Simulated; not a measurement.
# BaO: stress in a strained cell

BaO is deformed so: zz strain of +2 %. What stress and forces result, by LAPW, PAW and all-electron datasets made for the crystal?

Program: an electronic-structure code. Level of theory: DFT LDA, scalar-relativistic. These are calculated values, not measurements.

**1. The system as given**

It takes space group Fm-3m (No. 225, cubic). Conventional cell: a = 5.500 Å, b = 5.500 Å, c = 5.500 Å, α = 90.00°, β = 90.00°, γ = 90.00°. Ba (site symmetry m-3m) is surrounded by 6 O at 2.75 Å. Around O (site symmetry m-3m) lie 6 Ba at 2.75 Å.

Structure file:

```xyz
2
Lattice="0.0000 2.7500 2.7500 2.7500 0.0000 2.7500 2.7500 2.7500 0.0000" Properties=species:S:1:pos:R:3 pbc="T T T"
Ba    0.0000    0.0000    0.0000
O     2.7500    2.7500    2.7500
```

Atoms are numbered in the order of the input: Ba1, O2.

**2. The deformed structure**

Space group Fm-3m before, I4/mmm after.

**3. LAPW, all electrons**

input.yaml reads:

```yaml
crystal:
  lattice:
    - [0.0, 2.75, 2.805]
    - [2.75, 0.0, 2.805]
    - [2.75, 2.75, 0.0]
  atoms:
    - { symbol: Ba, position: [0.0, 0.0, 0.0] }
    - { symbol: O, position: [0.5, 0.5, 0.5] }
kpoints:
  mp_grid: { grid: [9, 9, 9] }
  band_path:
    path:
      - [0.0, 0.0, 0.0]
      - [0.0, 0.5, 0.5]
      - [0.25, 0.75, 0.5]
      - [0.0, 0.5, 0.0]
      - [0.0, 0.0, 0.0]
      - [0.5, 0.5, 0.0]
      - [0.3701460977, 0.6298539023, 0.0]
      - [-0.3701460977, 0.3701460977, 0.0]
      - [0.0, 0.0, 0.0]
    npoints: 5
scf:
  occupations: { method: fermi_dirac, width: 0.02 }
hamiltonian:
  xc: lda
  pseudopotentials: { kind: all_electron, lapw: { basis_error: 0.001 } }
output:
  forces: true
  stress: true
  eigenvalues: true
```

Launch:

```sh
$ dft run input.yaml --threads 1 --pin off --max-ram 3072MiB --backend cpu --events-out ev --progress --plain --runs-dir out
```

What it wrote, shortened:

```text
LAPW: plane waves up to 7.195 Å⁻¹, error target 1.0e-3 eV per atom; small_component_spin mean_spin; O in spheres of 1.297 Å, 6 of its electrons in bands, Dirac shells []; Ba in spheres of 1.453 Å, 28 of its electrons in bands, Dirac shells []
[...]
Pseudopotentials: kind: all_electron
Pseudopotential: Ba, LAPW, valence charge 28, Koelling and Harmon's equation, gaussian nucleus
Pseudopotential: O, LAPW, valence charge 6, Koelling and Harmon's equation, gaussian nucleus
Functional definition: SPW92
[...]
Crystal: 2 atoms, lattice volume = 42.426 Å³
Basis set: ecut = 197.24039778316924 eV, 267 PW (Γ), exchange–correlation at level 2
Bands: 21, of which v1, the nominal top of the filled ones, is band 17 counted from 1 (16 counted from 0)
Symmetry: 16 space group operations
Space group: I4/mmm (ITA 139), of the structure as read, at distance tolerance 3.5e-5 Å
k-points: 75 of 729
[...]
SCF iter   1: F=—  HF=-223243.941238 eV  |F-HF|=—  |Δ(HF+E_count)|=         —  Δρ=6.26e-2  dr2=2.96e0  ethr=8.72e-3  ⟨swp⟩=2.0  Hψ=10695  notcnv=0
[...]
the basis was enlarged: its passes take 104.7 KiB over the memory plan, 1 of 1 planned eigensolver slots
[...]
SCF iter   9: F=-223241.487227 eV  HF=-223241.487227 eV  |F-HF|=1.75e-9  |Δ(HF+E_count)|=   3.78e-7  Δρ=1.51e-6  dr2=1.84e-9  ethr=2.67e-9  ⟨swp⟩=3.0  Hψ=5192  notcnv=0
[...]
NSCF: frozen V_eff on 41 k-points
SCF converged after 9 iterations
Free energy (F): -223241.487227 eV
[...]
E sigma→0 (E₀):  -223241.487227 eV
Fermi energy:    11.937937 eV
[...]
--- Forces (eV/Å), atoms counted from 1 ---
  atom   1  Ba    -0.00000000     0.00000000     0.00000000
  atom   2  O      0.00000000     0.00000000     0.00000000
[...]
--- Stress (GPa, compression-positive) ---
       -3.721470       0.000000       0.000000
        0.000000      -3.721470       0.000000
        0.000000       0.000000      -5.038908
  P = ⅓ Tr σ = -4.1606 GPa (-41.606 kbar)
--- Band table (eV; the first three rows and the last of 75) ---
  k-point 0: bands = ["-223.5523", "-160.9405", "-160.9349", "-160.9349", "-70.0793", "-70.0793", "-70.0752", "-70.0702", "-70.0640", "-14.7780", "-3.7499", "0.7748", "0.7764", "0.7764", "10.4339", "10.5234", "10.5234", "14.3167", "15.5493", "15.6963", "15.6963"]
[...]
```

Run time: 15 s. Hardware: 1 thread of Arm Neoverse V2, shared host; peak memory 0.32 GiB.

This run gives: pressure -4.16 GPa; gap 1.84 eV, direct at X.

**4. PAW on the default files**

input.yaml reads:

```yaml
crystal:
  lattice:
    - [0.0, 2.75, 2.805]
    - [2.75, 0.0, 2.805]
    - [2.75, 2.75, 0.0]
  atoms:
    - { symbol: Ba, position: [0.0, 0.0, 0.0] }
    - { symbol: O, position: [0.5, 0.5, 0.5] }
kpoints:
  mp_grid: { grid: [9, 9, 9] }
scf:
  occupations: { method: fermi_dirac, width: 0.02 }
hamiltonian:
  xc: lda
  pseudopotentials: { kind: paw }
output:
  forces: true
  stress: true
  eigenvalues: true
  efg: { contact_densities: true }
  write_density: true
  write_potential: true
  elf: true
  volumetric_format: npy
```

Launch:

```sh
$ dft run input.yaml --threads 1 --pin off --max-ram 3072MiB --backend cpu --events-out ev --progress --plain --runs-dir out
```

What it wrote, shortened:

```text
Ba: output.efg is read without spin–orbit coupling, which moves field gradients at and beside such atoms by some per cent and up to a factor of two; PAW files take it under magnetization.noncollinear and magnetization.spin_orbit
[...]
Pseudopotentials: kind: paw
Pseudopotential: Ba, paw, valence charge 10, recommended cutoff 420 eV (normal)
Pseudopotential: O, paw, valence charge 6, recommended cutoff 420 eV (normal)
[... 1 set-up line as earlier in the session ...]
[...]
Crystal: 2 atoms, lattice volume = 42.426 Å³
Basis set: ecut = 420 eV, 869 PW (Γ)
Bands: 12, of which v1, the nominal top of the filled ones, is band 8 counted from 1 (7 counted from 0)
[... 2 set-up lines as earlier in the session ...]
k-points: 75 of 729
[...]
Fermi energy:    9.185702 eV
[...]
--- Forces (eV/Å), atoms counted from 1 ---
  atom   1  Ba    -0.00000000    -0.00000000     0.00000000
  atom   2  O      0.00000000     0.00000000     0.00000000
[...]
--- Stress (GPa, compression-positive) ---
       -3.740187       0.000000       0.000000
        0.000000      -3.740187       0.000000
        0.000000       0.000000      -5.054339
  P = ⅓ Tr σ = -4.1782 GPa (-41.782 kbar)
--- PAW observables at the nuclei: V_zz in 10²¹ V/m², potentials from the cell's mean, atoms counted from 1 ---
  atom   1  Ba V_zz =    +2.937500   η = 0.0000   by run symmetry: allowed
            electrostatic potential = -9626.173189 V   contact ρ = 2057498.758815 e/Å³
  atom   2  O  V_zz =    +0.731212   η = 0.0000   by run symmetry: allowed
            electrostatic potential = -627.084033 V   contact ρ = 2126.135656 e/Å³
--- Band table (eV; the first three rows and the last of 75) ---
  k-point 0: bands = ["-17.5313", "-6.5034", "-1.9782", "-1.9763", "-1.9763", "7.6807", "7.7699", "7.7699", "11.5629", "12.7977", "12.9445", "12.9445"]
[...]
```

It took 5.9 s on 1 thread of Arm Neoverse V2, shared host; peak memory 0.38 GiB.

In short: pressure -4.18 GPa; gap on the k mesh 1.92 eV (an odd mesh misses the zone boundary); Vzz Ba1 2.94 (η = 0.00), O2 0.73 (η = 0.00) (10²¹ V/m²).

The fields are shown in the conventional cell of this run's space group, carried over from its grid by interpolation.

Density in a lattice plane of the grid's cell (edges 3.89 and 5.61 Å, at 0.000 of the third edge), which holds Ba and O.

Values in e/Å³, 12 rows by 8 columns:
```
1.08 1.35 0.58 0.10 0.04 0.10 0.58 1.35
0.93 0.65 0.20 0.05 0.03 0.05 0.20 0.65
0.22 0.15 0.07 0.03 0.02 0.03 0.07 0.15
0.48 0.29 0.10 0.04 0.03 0.04 0.10 0.29
3.49 1.43 0.25 0.07 0.04 0.07 0.25 1.43
7.57 3.29 0.37 0.09 0.05 0.09 0.37 3.29
3.49 1.43 0.25 0.07 0.04 0.07 0.25 1.43
0.48 0.29 0.10 0.04 0.03 0.04 0.10 0.29
0.22 0.15 0.07 0.03 0.02 0.03 0.07 0.15
0.93 0.65 0.20 0.05 0.03 0.05 0.20 0.65
1.08 1.35 0.58 0.10 0.04 0.10 0.58 1.35
0.19 1.14 0.84 0.14 0.05 0.14 0.84 1.14
```
Columns run along the first of these edges and rows up along the second, over one cell in 8 and 12 even steps from the bottom left corner. Atoms in the plane (fractional): Ba at (0.00, 0.00), O at (0.00, 0.50).

ELF in the same plane.

Ten even steps from '0' (0.01) to '9' (0.87):
```
0279962000269972
6899951000159998
9998620000026899
7654200000002456
1110000000000011
3222100000001222
8775420000024577
9998631000136899
6799731000137997
2589741000147985
6799731000137997
9998631000136899
8775420000024577
3222100000001222
1110000000000011
7654200000002456
9998620000026899
6899951000159998
0279962000269972
0049972000279940
```
Columns run along the first of these edges and rows up along the second, over one cell in 16 and 20 even steps from the bottom left corner. Atoms in the plane (fractional): Ba at (0.00, 0.00), O at (0.00, 0.50).

Both are smooth fields of the valence electrons: close to the nuclei they are not physical.

The highest ELF values outside the cores: 0.83 in the shell around O, 0.6 Å from O.

**5. All-electron PAW on datasets made for the crystal**

input.yaml: that of step 4 with these lines changed.

```diff
@@ -14,3 +14,3 @@
   xc: lda
-  pseudopotentials: { kind: paw }
+  pseudopotentials: { kind: all_electron, datasets: crystal }
 output:
@@ -20,5 +20 @@
   efg: { contact_densities: true }
-  write_density: true
-  write_potential: true
-  elf: true
-  volumetric_format: npy
```

Launch:

```sh
$ dft run input.yaml --threads 1 --pin off --max-ram 3072MiB --backend cpu --events-out ev --progress --plain --runs-dir out
```

What it wrote, shortened:

```text
[...]
Ba: output.efg is read without spin–orbit coupling, which moves field gradients at and beside such atoms by some per cent and up to a factor of two; PAW files take it under magnetization.noncollinear and magnetization.spin_orbit
[...]
[... 1 set-up line as earlier in the session ...]
Pseudopotential: Ba, paw, valence charge 10, recommended cutoff 300 eV (normal), Koelling and Harmon's equation, gaussian nucleus
Pseudopotential: O, paw, valence charge 6, recommended cutoff 300 eV (normal), Koelling and Harmon's equation, gaussian nucleus
[... 1 set-up line as earlier in the session ...]
[...]
Crystal: 2 atoms, lattice volume = 42.426 Å³
Basis set: ecut = 300 eV, 531 PW (Γ)
Bands: 12, of which v1, the nominal top of the filled ones, is band 8 counted from 1 (7 counted from 0)
[... 2 set-up lines as earlier in the session ...]
[...]
--- Forces (eV/Å), atoms counted from 1 ---
  atom   1  Ba    -0.00000000     0.00000000    -0.00000000
  atom   2  O      0.00000000     0.00000000    -0.00000000
[...]
--- Stress (GPa, compression-positive) ---
       -3.724929       0.000000       0.000000
        0.000000      -3.724929       0.000000
        0.000000       0.000000      -5.041615
  P = ⅓ Tr σ = -4.1638 GPa (-41.638 kbar)
--- PAW observables at the nuclei: V_zz in 10²¹ V/m², potentials from the cell's mean, atoms counted from 1 ---
  atom   1  Ba V_zz =    +2.977469   η = 0.0000   by run symmetry: allowed
            electrostatic potential = -9621.153316 V   contact ρ = 2057084.246466 e/Å³
  atom   2  O  V_zz =    +0.729318   η = 0.0000   by run symmetry: allowed
            electrostatic potential = -625.087389 V   contact ρ = 2126.653671 e/Å³
--- Band table (eV; the first three rows and the last of 75) ---
  k-point 0: bands = ["-14.7778", "-3.7499", "0.7750", "0.7765", "0.7765", "10.4339", "10.5234", "10.5234", "14.3167", "15.5494"]
[...]
```

It took 11 s on 1 thread of Arm Neoverse V2, shared host; peak memory 0.51 GiB.

This run gives: pressure -4.16 GPa; gap on the k mesh 1.92 eV (an odd mesh misses the zone boundary); Vzz Ba1 2.98 (η = 0.00), O2 0.73 (η = 0.00) (10²¹ V/m²).

**6. Side by side**

Stress (GPa, compression positive):

```
          method     xx     yy     zz    yz    xz    xy
            LAPW  -3.72  -3.72  -5.04  0.00  0.00  0.00
             PAW  -3.74  -3.74  -5.05  0.00  0.00  0.00
crystal datasets  -3.72  -3.72  -5.04  0.00  0.00  0.00
```

```
          method  pressure (GPa)  gap on the k mesh (eV)  Vzz Ba1 (10²¹ V/m²)  Vzz O2 (10²¹ V/m²)  SCF cycles, all passes
            LAPW           -4.16                    1.92                    –                   –                       9
             PAW           -4.18                    1.92                 2.94                0.73                       6
crystal datasets           -4.16                    1.92                 2.98                0.73                      11
```

**7. Summary of results**

| quantity | value |
| --- | --- |
| pressure | LAPW -4.16, PAW -4.18, crystal datasets -4.16 GPa |
| largest shear or deviatoric stress (LAPW) | 0.88 GPa |

What this shows: The largest part of the stress beyond the pressure is 0.88 GPa in size, in the zz component; the atoms are carried along and not relaxed. No run of the undeformed cell stands beside it, so the pressure holds what the given cell had before the change. PAW: stress within 0.02 GPa of LAPW. Crystal datasets: stress within 0.01 GPa of LAPW. Spin-orbit coupling is left out, though the cell holds Ba; in elements this heavy it can shift bands and gaps by tenths of an eV.

The gaps are Kohn-Sham values of a semilocal functional, not quasiparticle or optical gaps. Such gaps usually fall short of the measured ones.
